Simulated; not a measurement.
# CaB: a trial structure relaxed, part 2 of 4

Where does this trial cell of CaB go when cell and atoms are let free?

DFT PBE, scalar-relativistic, plane waves, PAW. Earlier steps stand in the parts before.

### 3 A loose first relaxation

File input.yaml:

```yaml
crystal:
  lattice:
    - [3.56309465, 0.0, 0.0]
    - [-0.05433911, 3.74114966, 0.0]
    - [-0.00409797, -0.33776797, 5.19130713]
  atoms:
    - { symbol: Ca, position: [0.50056797, 0.50004798, 0.49924499] }
    - { symbol: Ca, position: [0.000159, 0.99999797, 0.49915501] }
    - { symbol: B, position: [0.487883, 0.48878101, 0.000742] }
    - { symbol: B, position: [0.011228, 0.011783, 0.001144] }
basis:
  ecutwfc: 420
kpoints:
  mp_grid: { grid: [6, 6, 4] }
hamiltonian:
  xc: pbe
scf:
  occupations: { method: gaussian, width: 0.1 }
  lower_state_search: "off"
output:
  forces: true
  stress: true
  eigenvalues: true
relax:
  adjacent_minimum: "off"
  f_tol: 0.04
  max_steps: 70
  cell: { stress_tol: 0.4 }
```

Run with:

```console
> dft run input.yaml --threads 1 --pin off --max-ram 2560MiB --backend cpu --events-out ev --progress --plain --runs-dir out
```

Standard output:

```text
Warning: RAYON_NUM_THREADS=1 ignored (pool sized by the plan → 1); use --threads N
Engine: dft, aarch64-unknown-linux-gnu
Pseudopotentials: kind: paw
Pseudopotential: Ca, paw, valence charge 10, recommended cutoff 420 eV (normal), Ca.paw
Pseudopotential: B, paw, valence charge 3, recommended cutoff 420 eV (normal), B.paw
Functional definition: PBE
  parameter kappa = 0.804
  parameter beta = 0.06672455060314922
  exchange = pbe_x(kappa = kappa, mu = beta*pi^2/3)
  correlation = pbe_c(beta = beta)
Crystal: 4 atoms, lattice volume = 69.200 Å³
Basis set: ecut = 420 eV, 1351 PW (Γ), exchange–correlation on 48×54×72 points (8 copies of the dense FFT grid, shifted against one another)
Bands: 17, of which v1, the nominal top of the filled ones, is band 13 counted from 1 (12 counted from 0)
Symmetry: 1 space group operations
Space group: P1 (ITA 1), of the structure as read, at distance tolerance 4.1e-5 Å
k-points: 76 of 144 (time reversal used)
Non-local potential: Ca, projectors of the file, l = 0: 3, l = 1: 2, l = 2: 2
Non-local potential: B, projectors of the file, l = 0: 2, l = 1: 2, l = 2: 1
PAW form: soft (Blöchl's): semilocal exchange-correlation on the pseudo side does not see the compensation charge
PAW one-centre angular grid: Ca, 110 points (default); XC on 64 Gauss nodes
PAW one-centre angular grid: B, 110 points (default); XC on 64 Gauss nodes
Initial density: superposition of atomic densities (neutral atoms: chi_scale 0, normalization atom), corrected by the library's trained network
Initial wavefunctions: pseudopotential atomic-orbital guess
Functional: x = pbe(κ = 0.804, μ = 0.2195149727645171), c = pbe(β = 0.06672455060314922)
SCF iter   1: F=—  HF=-3936.303160 eV  |F-HF|=—  |Δ(HF+E_count)|=         —  Δρ=8.50e-3  dr2=1.42e-1  ethr=1.77e-3  ⟨swp⟩=6.9  Hψ=7530  notcnv=0
preconditioner: auto → Kerker (q_TF=auto, 2.318 Å⁻¹)  [metal: Δε(μ)=0.018 eV  Ē_g=4.166 eV  σ=0.100 eV  W_gap=0.10  n_scr=14 (ndim 8)  ℏωp=14.1 eV  f_vac=0.000  D(μ)=3.58/eV (n_scr^D=36)]
SCF iter   2: F=—  HF=-3936.289515 eV  |F-HF|=—  |Δ(HF+E_count)|=   1.36e-2  Δρ=3.80e-3  dr2=1.26e-2  ethr=5.45e-4  ⟨swp⟩=1.9  Hψ=2043  notcnv=0  defer=5
SCF iter   3: F=—  HF=-3936.288611 eV  |F-HF|=—  |Δ(HF+E_count)|=   9.04e-4  Δρ=1.95e-3  dr2=3.72e-3  ethr=4.83e-5  ⟨swp⟩=1.0  Hψ=1285  notcnv=0  defer=5
SCF iter   4: F=—  HF=-3936.288355 eV  |F-HF|=—  |Δ(HF+E_count)|=   2.56e-4  Δρ=2.67e-4  dr2=3.56e-5  ethr=1.43e-5  ⟨swp⟩=2.1  Hψ=1939  notcnv=0  defer=5
SCF iter   5: F=—  HF=-3936.288338 eV  |F-HF|=—  |Δ(HF+E_count)|=   1.75e-5  Δρ=4.51e-5  dr2=1.89e-6  ethr=1.37e-7  ⟨swp⟩=2.4  Hψ=2211  notcnv=0  defer=6
SCF iter   6: F=-3936.288338 eV  HF=-3936.288338 eV  |F-HF|=5.51e-9  |Δ(HF+E_count)|=   1.10e-7  Δρ=1.02e-5  dr2=7.24e-8  ethr=3.85e-10  ⟨swp⟩=4.0  Hψ=6041  notcnv=0
SCF 1 converged in 6 iterations: F = -3936.288338 eV  dr2 = 7.24e-8
relax step   1: F+E_penalty+E_count = -3936.28833801 eV  Δ(F+E_penalty+E_count) = +0.000e0 eV  max|allowed force component| = 4.629e-1 eV/Å  Δτ_max = 0.0000 Å  P = +5.322 GPa  Ω = 69.200 Å³  (6 SCF iters, dr2 threshold 1.00e-7 eV, accepted)
Crystal: 4 atoms, lattice volume = 73.911 Å³
Basis set: ecut = 420 eV, 1437 PW (Γ), exchange–correlation on 48×54×72 points (8 copies of the dense FFT grid, shifted against one another)
Initial density: handed on by an earlier stage of this run
Initial wavefunctions: those handed on with the density
SCF iter   1: F=—  HF=-3937.221999 eV  |F-HF|=—  |Δ(HF+E_count)|=         —  Δρ=1.81e-2  dr2=9.78e-1  ethr=3.10e-3  ⟨swp⟩=7.3  Hψ=7600  notcnv=0
preconditioner: auto → Kerker (q_TF=auto, 2.292 Å⁻¹)  [metal: Δε(μ)=0.008 eV  Ē_g=4.218 eV  σ=0.100 eV  W_gap=0.04  n_scr=14 (ndim 8)  ℏωp=13.7 eV  f_vac=0.000  D(μ)=3.10/eV (n_scr^D=26)]
SCF iter   2: F=—  HF=-3937.088953 eV  |F-HF|=—  |Δ(HF+E_count)|=   1.33e-1  Δρ=6.76e-3  dr2=1.03e-1  ethr=3.10e-3  ⟨swp⟩=2.0  Hψ=2067  notcnv=0  defer=2
SCF iter   3: F=—  HF=-3937.072819 eV  |F-HF|=—  |Δ(HF+E_count)|=   1.61e-2  Δρ=2.62e-3  dr2=8.92e-3  ethr=3.98e-4  ⟨swp⟩=1.7  Hψ=1368  notcnv=0  defer=4
SCF iter   4: F=—  HF=-3937.071620 eV  |F-HF|=—  |Δ(HF+E_count)|=   1.20e-3  Δρ=6.57e-4  dr2=4.60e-4  ethr=3.43e-5  ⟨swp⟩=2.1  Hψ=1490  notcnv=0  defer=4
SCF iter   5: F=—  HF=-3937.071615 eV  |F-HF|=—  |Δ(HF+E_count)|=   5.68e-6  Δρ=1.38e-4  dr2=2.50e-5  ethr=1.77e-6  ⟨swp⟩=2.2  Hψ=1643  notcnv=0  defer=4
SCF iter   6: F=—  HF=-3937.071681 eV  |F-HF|=—  |Δ(HF+E_count)|=   6.68e-5  Δρ=3.46e-5  dr2=1.34e-6  ethr=9.61e-8  ⟨swp⟩=2.8  Hψ=2155  notcnv=0  defer=4
SCF iter   7: F=-3937.071681 eV  HF=-3937.071681 eV  |F-HF|=1.03e-8  |Δ(HF+E_count)|=   9.42e-8  Δρ=7.64e-6  dr2=4.84e-8  ethr=1.54e-9  ⟨swp⟩=6.2  Hψ=6630  notcnv=0
SCF 2 converged in 7 iterations: F = -3937.071681 eV  dr2 = 4.84e-8
relax step   2: F+E_penalty+E_count = -3937.07168140 eV  Δ(F+E_penalty+E_count) = -7.833e-1 eV  max|allowed force component| = 1.392e0 eV/Å  Δτ_max = 0.1459 Å  P = +3.786 GPa  Ω = 73.911 Å³  energy of the carried Pulay correction = -1.318e-3 eV  (7 SCF iters, dr2 threshold 4.00e-7 eV, accepted)
Crystal: 4 atoms, lattice volume = 77.303 Å³
Basis set: ecut = 420 eV, 1537 PW (Γ), exchange–correlation on 48×54×72 points (8 copies of the dense FFT grid, shifted against one another)
SCF iter   1: F=—  HF=-3938.532079 eV  |F-HF|=—  |Δ(HF+E_count)|=         —  Δρ=2.21e-2  dr2=1.02e0  ethr=3.10e-3  ⟨swp⟩=7.3  Hψ=7462  notcnv=0
preconditioner: auto → Kerker (q_TF=auto, 2.275 Å⁻¹)  [metal: Δε(μ)=0.006 eV  Ē_g=4.331 eV  σ=0.100 eV  W_gap=0.03  n_scr=14 (ndim 8)  ℏωp=13.4 eV  f_vac=0.000  D(μ)=3.10/eV (n_scr^D=24)]
SCF iter   2: F=—  HF=-3938.390681 eV  |F-HF|=—  |Δ(HF+E_count)|=   1.41e-1  Δρ=7.52e-3  dr2=6.24e-2  ethr=3.10e-3  ⟨swp⟩=2.0  Hψ=2122  notcnv=0
SCF iter   3: F=—  HF=-3938.382320 eV  |F-HF|=—  |Δ(HF+E_count)|=   8.36e-3  Δρ=3.11e-3  dr2=7.84e-3  ethr=2.40e-4  ⟨swp⟩=1.8  Hψ=1423  notcnv=0
SCF iter   4: F=—  HF=-3938.382039 eV  |F-HF|=—  |Δ(HF+E_count)|=   2.81e-4  Δρ=6.07e-4  dr2=4.50e-4  ethr=3.02e-5  ⟨swp⟩=2.0  Hψ=1627  notcnv=0
SCF iter   5: F=—  HF=-3938.382066 eV  |F-HF|=—  |Δ(HF+E_count)|=   2.71e-5  Δρ=1.36e-4  dr2=2.49e-5  ethr=1.73e-6  ⟨swp⟩=2.1  Hψ=1571  notcnv=0
SCF iter   6: F=—  HF=-3938.382240 eV  |F-HF|=—  |Δ(HF+E_count)|=   1.74e-4  Δρ=4.19e-5  dr2=1.66e-6  ethr=9.58e-8  ⟨swp⟩=2.4  Hψ=2041  notcnv=0
SCF iter   7: F=-3938.382240 eV  HF=-3938.382240 eV  |F-HF|=1.67e-7  |Δ(HF+E_count)|=   1.89e-7  Δρ=1.51e-5  dr2=3.10e-7  ethr=1.54e-9  ⟨swp⟩=6.5  Hψ=6764  notcnv=0
SCF 3 converged in 7 iterations: F = -3938.382240 eV  dr2 = 3.10e-7
relax step   3: F+E_penalty+E_count = -3938.38224023 eV  Δ(F+E_penalty+E_count) = -1.311e0 eV  max|allowed force component| = 2.092e0 eV/Å  Δτ_max = 0.1948 Å  P = +2.473 GPa  Ω = 77.303 Å³  energy of the carried Pulay correction = -2.215e-3 eV  (7 SCF iters, dr2 threshold 4.00e-7 eV, accepted)
[... from here on, the SCF cycles and remarks between the steps are left out ...]
relax step   4: F+E_penalty+E_count = -3939.31923007 eV  Δ(F+E_penalty+E_count) = -9.370e-1 eV  max|allowed force component| = 1.700e0 eV/Å  Δτ_max = 0.1989 Å  P = +6.514 GPa  Ω = 78.617 Å³  energy of the carried Pulay correction = -2.552e-3 eV  (8 SCF iters, dr2 threshold 4.00e-7 eV, accepted)
relax step   5: F+E_penalty+E_count = -3940.30171258 eV  Δ(F+E_penalty+E_count) = -9.825e-1 eV  max|allowed force component| = 1.133e0 eV/Å  Δτ_max = 0.1019 Å  P = +2.883 GPa  Ω = 80.994 Å³  energy of the carried Pulay correction = -3.146e-3 eV  (7 SCF iters, dr2 threshold 4.00e-7 eV, accepted)
relax step   6: F+E_penalty+E_count = -3941.51609336 eV  Δ(F+E_penalty+E_count) = -1.214e0 eV  max|allowed force component| = 1.382e0 eV/Å  Δτ_max = 0.1738 Å  P = +3.327 GPa  Ω = 81.987 Å³  energy of the carried Pulay correction = -3.388e-3 eV  (7 SCF iters, dr2 threshold 4.00e-7 eV, accepted)
relax step   7: F+E_penalty+E_count = -3942.62625559 eV  Δ(F+E_penalty+E_count) = -1.110e0 eV  max|allowed force component| = 1.692e0 eV/Å  Δτ_max = 0.1952 Å  P = +1.143 GPa  Ω = 81.487 Å³  energy of the carried Pulay correction = -3.267e-3 eV  (7 SCF iters, dr2 threshold 4.00e-7 eV, accepted)
relax step   8: F+E_penalty+E_count = -3943.32794325 eV  Δ(F+E_penalty+E_count) = -7.017e-1 eV  max|allowed force component| = 1.557e0 eV/Å  Δτ_max = 0.1949 Å  P = +2.989 GPa  Ω = 81.270 Å³  energy of the carried Pulay correction = -3.214e-3 eV  (7 SCF iters, dr2 threshold 4.00e-7 eV, accepted)
relax step   9: F+E_penalty+E_count = -3943.70091103 eV  Δ(F+E_penalty+E_count) = -3.730e-1 eV  max|allowed force component| = 9.713e-1 eV/Å  Δτ_max = 0.1648 Å  P = +2.667 GPa  Ω = 79.660 Å³  energy of the carried Pulay correction = -2.815e-3 eV  (7 SCF iters, dr2 threshold 4.00e-7 eV, accepted)
relax step  10: F+E_penalty+E_count = -3944.01655101 eV  Δ(F+E_penalty+E_count) = -3.156e-1 eV  max|allowed force component| = 1.033e0 eV/Å  Δτ_max = 0.1951 Å  P = +0.375 GPa  Ω = 78.641 Å³  energy of the carried Pulay correction = -2.558e-3 eV  (7 SCF iters, dr2 threshold 4.00e-7 eV, accepted)
relax step  11: F+E_penalty+E_count = -3944.34754737 eV  Δ(F+E_penalty+E_count) = -3.310e-1 eV  max|allowed force component| = 9.585e-1 eV/Å  Δτ_max = 0.1522 Å  P = -0.102 GPa  Ω = 79.246 Å³  energy of the carried Pulay correction = -2.711e-3 eV  (6 SCF iters, dr2 threshold 4.00e-7 eV, accepted)
relax step  12: F+E_penalty+E_count = -3944.56172196 eV  Δ(F+E_penalty+E_count) = -2.142e-1 eV  max|allowed force component| = 6.372e-1 eV/Å  Δτ_max = 0.1274 Å  P = +0.706 GPa  Ω = 79.784 Å³  energy of the carried Pulay correction = -2.846e-3 eV  (8 SCF iters, dr2 threshold 4.00e-7 eV, accepted)
relax step  13: F+E_penalty+E_count = -3944.68366133 eV  Δ(F+E_penalty+E_count) = -1.219e-1 eV  max|allowed force component| = 4.807e-1 eV/Å  Δτ_max = 0.0952 Å  P = +0.785 GPa  Ω = 80.846 Å³  energy of the carried Pulay correction = -3.109e-3 eV  (7 SCF iters, dr2 threshold 4.00e-7 eV, accepted)
relax step  14: F+E_penalty+E_count = -3944.75135838 eV  Δ(F+E_penalty+E_count) = -6.770e-2 eV  max|allowed force component| = 3.162e-1 eV/Å  Δτ_max = 0.0884 Å  P = +0.207 GPa  Ω = 82.251 Å³  energy of the carried Pulay correction = -3.452e-3 eV  (7 SCF iters, dr2 threshold 4.00e-7 eV, accepted)
relax step  15: F+E_penalty+E_count = -3944.81402865 eV  Δ(F+E_penalty+E_count) = -6.267e-2 eV  max|allowed force component| = 1.053e-1 eV/Å  Δτ_max = 0.1379 Å  P = +0.118 GPa  Ω = 82.608 Å³  energy of the carried Pulay correction = -3.539e-3 eV  (8 SCF iters, dr2 threshold 4.00e-7 eV, accepted)
relax step  16: F+E_penalty+E_count = -3944.62007078 eV  Δ(F+E_penalty+E_count) = +1.940e-1 eV  max|allowed force component| = 1.711e0 eV/Å  Δτ_max = 0.0981 Å  P = -0.942 GPa  Ω = 82.368 Å³  energy of the carried Pulay correction = -3.481e-3 eV  (7 SCF iters, dr2 threshold 4.00e-7 eV, rejected (line search))
relax step  17: F+E_penalty+E_count = -3944.82719756 eV  Δ(F+E_penalty+E_count) = -1.317e-2 eV  max|allowed force component| = 5.962e-2 eV/Å  Δτ_max = 0.0359 Å  P = +0.111 GPa  Ω = 82.829 Å³  energy of the carried Pulay correction = -3.592e-3 eV  (9 SCF iters, accepted)
relax step  18: F+E_penalty+E_count = -3944.82775728 eV  Δ(F+E_penalty+E_count) = -5.597e-4 eV  max|allowed force component| = 6.634e-3 eV/Å  Δτ_max = 0.0112 Å  P = +0.025 GPa  Ω = 82.780 Å³  energy of the carried Pulay correction = -3.580e-3 eV  (5 SCF iters, dr2 threshold 2.22e-7 eV, accepted)
relax step  19: F+E_penalty+E_count = -3944.97713984 eV  Δ(F+E_penalty+E_count) = -1.494e-1 eV  max|allowed force component| = 3.236e-2 eV/Å  Δτ_max = 0.0000 Å  P = +1.671 GPa  Ω = 82.780 Å³  stress off target by 4.04e0 GPa  SCF on the basis re-selected at this cell (its energy is not comparable with the rows above)  (8 SCF iters)
relax step  20: F+E_penalty+E_count = -3945.02762255 eV  Δ(F+E_penalty+E_count) = -5.048e-2 eV  max|allowed force component| = 4.842e-2 eV/Å  Δτ_max = 0.0362 Å  P = +1.620 GPa  Ω = 83.610 Å³  energy of the carried Pulay correction = -2.967e-4 eV  (6 SCF iters, dr2 threshold 4.00e-7 eV, accepted)
relax step  21: F+E_penalty+E_count = -3945.08450468 eV  Δ(F+E_penalty+E_count) = -5.688e-2 eV  max|allowed force component| = 9.054e-2 eV/Å  Δτ_max = 0.0361 Å  P = +0.762 GPa  Ω = 86.114 Å³  energy of the carried Pulay correction = -1.326e-3 eV  (7 SCF iters, dr2 threshold 4.00e-7 eV, accepted)
relax step  22: F+E_penalty+E_count = -3945.12302751 eV  Δ(F+E_penalty+E_count) = -3.852e-2 eV  max|allowed force component| = 5.196e-2 eV/Å  Δτ_max = 0.0353 Å  P = +0.486 GPa  Ω = 87.057 Å³  energy of the carried Pulay correction = -1.767e-3 eV  (7 SCF iters, dr2 threshold 4.00e-7 eV, accepted)
relax step  23: F+E_penalty+E_count = -3945.13707356 eV  Δ(F+E_penalty+E_count) = -1.405e-2 eV  max|allowed force component| = 2.831e-2 eV/Å  Δτ_max = 0.0317 Å  P = -0.042 GPa  Ω = 88.137 Å³  energy of the carried Pulay correction = -2.311e-3 eV  (7 SCF iters, dr2 threshold 4.00e-7 eV, accepted)
Basis set: ecut = 420 eV, 1719 PW (Γ), exchange–correlation on 72×60×72 points (8 copies of the dense FFT grid, shifted against one another)
iter 1 solved again at ethr=3.96e-7 eV; its pass at ethr=3.10e-3 eV (dr2=1.03e-4 eV) is discarded
SCF iter   1: F=—  HF=-3945.144918 eV  |F-HF|=—  |Δ(HF+E_count)|=         —  Δρ=2.70e-4  dr2=8.54e-6  ethr=3.96e-7  ⟨swp⟩=3.0  Hψ=11104  notcnv=0
preconditioner: auto → none  [insulator: Δε(μ)=0.140 eV  Ē_g=5.003 eV  σ=0.100 eV  W_gap=0.63  n_scr=16 (ndim 8)  ℏωp=12.5 eV  f_vac=0.006  D(μ)=0.35/eV (n_scr^D=0)  ε∞_Penn≈7.3]
SCF iter   2: F=—  HF=-3945.144996 eV  |F-HF|=—  |Δ(HF+E_count)|=   7.80e-5  Δρ=1.41e-4  dr2=2.88e-6  ethr=3.29e-8  ⟨swp⟩=2.0  Hψ=1674  notcnv=0
SCF iter   3: F=—  HF=-3945.145019 eV  |F-HF|=—  |Δ(HF+E_count)|=   2.21e-5  Δρ=6.09e-5  dr2=9.48e-7  ethr=1.11e-8  ⟨swp⟩=2.0  Hψ=1674  notcnv=0
SCF iter   4: F=—  HF=-3945.145023 eV  |F-HF|=—  |Δ(HF+E_count)|=   4.77e-6  Δρ=3.81e-6  dr2=6.77e-9  ethr=3.65e-9  ⟨swp⟩=2.0  Hψ=1676  notcnv=0
SCF iter   5: F=-3945.145023 eV  HF=-3945.145023 eV  |F-HF|=7.49e-10  |Δ(HF+E_count)|=   4.74e-9  Δρ=1.31e-6  dr2=6.83e-10  ethr=9.85e-12  ⟨swp⟩=6.6  Hψ=6471  notcnv=0
SCF 24 converged in 5 iterations: F = -3945.145023 eV  dr2 = 6.83e-10
relax step  24: F+E_penalty+E_count = -3945.14502329 eV  Δ(F+E_penalty+E_count) = -7.950e-3 eV  max|allowed force component| = 2.973e-2 eV/Å  Δτ_max = 0.0000 Å  P = +0.016 GPa  Ω = 88.137 Å³  stress off target by 2.69e-1 GPa  SCF on the basis re-selected at this cell (its energy is not comparable with the rows above)  (5 SCF iters)
basis re-selected at this cell: Δ(F+E_penalty+E_count) = -7.950e-3 eV, ΔP = +0.058 GPa vs the last step (what re-selecting the basis moved, of the pressure what is left beyond the Pulay correction that the steps carried, after the strain that the cell walked since its last selection, with what the two solves' SCF thresholds leave and, on support functions, any second-order correction that the steps lacked; it is no measure of the basis error at this ecutwfc). The dense FFT grid was sized anew with the basis: this SCF ran on 36×30×36 points, the steps before it on 30×30×36, so part of this shift can come from that change (see relax.cell in the input reference). This SCF's stress stands 2.69e-1 GPa from its target on what of the cell is left free (relax.cell.stress_tol is 4.00e-1 GPa) and its largest allowed force component is 2.97e-2 eV/Å (relax.f_tol is 4.00e-2 eV/Å): within both
SCF converged after 5 iterations
Free energy (F): -3945.145023 eV
Harris-Foulkes:  -3945.145023 eV  (|F-HF|=7.49e-10)
Internal energy: -3945.143288 eV  (E = F + TS)
E sigma→0 (E₀):  -3945.144155 eV
Entropy (-TS):   -0.001736 eV (-0.434 meV/atom)
Fermi energy:    5.465886 eV
--- Per-component energies (eV) ---
  E_band       = -305.848561
  E_kinetic    = 646.063221
  E_local      = -1685.677636  (includes V_loc(G=0)·N_el)
  E_nonlocal   = 152.434151
  E_hartree    = 565.451341
  E_xc         = -336.179811
  E_vxc        = -415.157773  (∫ρ·V_xc dr)
  E_paw        = -1873.861174  (= ΣΔE_a)
  E_vpaw       = -134.413285  (= ΣTr[D̂ρ^β])
  E_aug_tail   = -0.000018  (compensation charges beyond the density's cutoff)
  E_ewald      = -1413.373362
  E_smearing   = -0.001736  (= −TS)
  E_closure    = -0.000000  (closes the sum)
  Σ components = -3945.145023   (vs F -3945.145023, Δ=0.00e0)
--- Forces (eV/Å), atoms counted from 1 ---
  atom   1  Ca     0.00361994    -0.00074548    -0.00045369
  atom   2  Ca    -0.01010716     0.00320357     0.00041373
  atom   3  B     -0.02324017    -0.00323030    -0.02561420
  atom   4  B      0.02972475     0.00077087     0.02565077
  max |Σ_I F_I| component: 3.38e-6 eV/Å
--- Stress (GPa, compression-positive) ---
        0.257200      -0.058470      -0.024111
       -0.058471      -0.036039      -0.057551
       -0.024111      -0.057550      -0.174493
  P = ⅓ Tr σ = 0.0156 GPa (0.156 kbar)
--- Band table (eV; the first three rows and the last of 76) ---
  k-point 0: bands = ["-35.0645", "-35.0198", "-16.1820", "-16.1547", "-16.0759", "-16.0380", "-16.0300", "-15.9279", "-2.4031", "2.6895", "3.7131", "4.3358", "4.5562", "7.0210", "7.3736", "7.7847", "9.4827"]
  k-point 1: bands = ["-35.0579", "-35.0263", "-16.1596", "-16.1273", "-16.0722", "-16.0540", "-16.0407", "-15.9649", "-2.2512", "2.1406", "4.0543", "4.6425", "4.7305", "7.3160", "7.3658", "7.7853", "8.9746"]
  k-point 2: bands = ["-35.0425", "-35.0417", "-16.1139", "-16.1008", "-16.0667", "-16.0626", "-16.0477", "-16.0372", "-2.0830", "1.7502", "4.2934", "4.7373", "5.0232", "7.2203", "7.7658", "8.2008", "8.5425"]
  k-point 75: bands = ["-35.0522", "-35.0284", "-16.2012", "-16.1814", "-16.1471", "-16.0371", "-16.0141", "-15.9133", "-1.7759", "2.2113", "4.0421", "4.5576", "5.3244", "5.5198", "6.5911", "7.8736", "9.7526"]
--- Relaxed structure (22 steps of the walk, 21 accepted, 2 SCFs on fresh bases) ---
  F+E_penalty+E_count = -3945.14502329 eV   max|allowed force component| = 2.973e-2 eV/Å   (the final SCF, on the basis selected at the relaxed cell)
  cell:  # Å, volume = 88.1375 Å³
    - [4.75944839538803, -0.9511471662523872, 0.008895430352724136]
    - [-1.0712620523654612, 4.069381543935485, -0.7082892352464053]
    - [0.09765159670680885, -1.3476492142470469, 5.046867726900178]
  atoms:
    - { symbol: Ca, position: [0.49324189069907437, 0.7448911541025353, 0.7477337020085326] }
    - { symbol: Ca, position: [0.006915663873671318, 0.7553717609986567, 0.2524356884279153] }
    - { symbol: B, position: [0.3653137187364615, 0.3734256154711841, 0.13593027096686364] }
    - { symbol: B, position: [0.13436669669079282, 0.12692142942762358, -0.13581366140331164] }
```

It took 4.3 min on 1 thread of Arm Neoverse V1, shared host; peak memory 0.43 GiB.

The steps of the relaxation:

| step | energy from step 1 (eV/cell) | largest force component (eV/Å) | pressure (GPa) | volume (Å³) |
| --- | --- | --- | --- | --- |
| 1 | 0.0000 | 0.4629 | 5.32 | 69.20 |
| 2 | -0.7833 | 1.3915 | 3.79 | 73.91 |
| 3 | -2.0939 | 2.0924 | 2.47 | 77.30 |
| 4 | -3.0309 | 1.7002 | 6.51 | 78.62 |
| 5 | -4.0134 | 1.1332 | 2.88 | 80.99 |
| 6 | -5.2278 | 1.3824 | 3.33 | 81.99 |
| 7 | -6.3379 | 1.6923 | 1.14 | 81.49 |
| 8 | -7.0396 | 1.5570 | 2.99 | 81.27 |
| 9 | -7.4126 | 0.9713 | 2.67 | 79.66 |
| 10 | -7.7282 | 1.0330 | 0.38 | 78.64 |
| 11 | -8.0592 | 0.9585 | -0.10 | 79.25 |
| 12 | -8.2734 | 0.6372 | 0.71 | 79.78 |
| 13 | -8.3953 | 0.4807 | 0.79 | 80.85 |
| 14 | -8.4630 | 0.3162 | 0.21 | 82.25 |
| 15 | -8.5257 | 0.1053 | 0.12 | 82.61 |
| 16 | -8.3317 | 1.7109 | -0.94 | 82.37 |
| 17 | -8.5389 | 0.0596 | 0.11 | 82.83 |
| 18 | -8.5394 | 0.0066 | 0.02 | 82.78 |
| 19 | -8.6888 | 0.0324 | 1.67 | 82.78 |
| 20 | -8.7393 | 0.0484 | 1.62 | 83.61 |
| 21 | -8.7962 | 0.0905 | 0.76 | 86.11 |
| 22 | -8.8347 | 0.0520 | 0.49 | 87.06 |
| 23 | -8.8487 | 0.0283 | -0.04 | 88.14 |
| 24 | -8.8567 | 0.0297 | 0.02 | 88.14 |

Step 1 is the start. Steps 19, 24 each repeat the geometry before them on a plane-wave basis chosen anew, so the energy can jump there without any move. Step 16 was tried and not accepted.

|  | before | after | change |
| --- | --- | --- | --- |
| a (Å) | 3.563 | 4.854 | +36.2 % |
| b (Å) | 3.742 | 4.267 | +14.0 % |
| c (Å) | 5.202 | 5.225 | +0.4 % |
| α (°) | 93.72 | 114.27 | +21.9 % |
| β (°) | 90.05 | 85.95 | -4.5 % |
| γ (°) | 90.83 | 115.68 | +27.4 % |
| volume (Å³/atom) | 17.30 | 22.03 | +27.4 % |
| shortest distance (Å) | 2.446 | 1.534 | -37.3 % |
| space group (0.01 Å) | P1 | P-1 | changed |

(Part 2 of 4 ends here.)
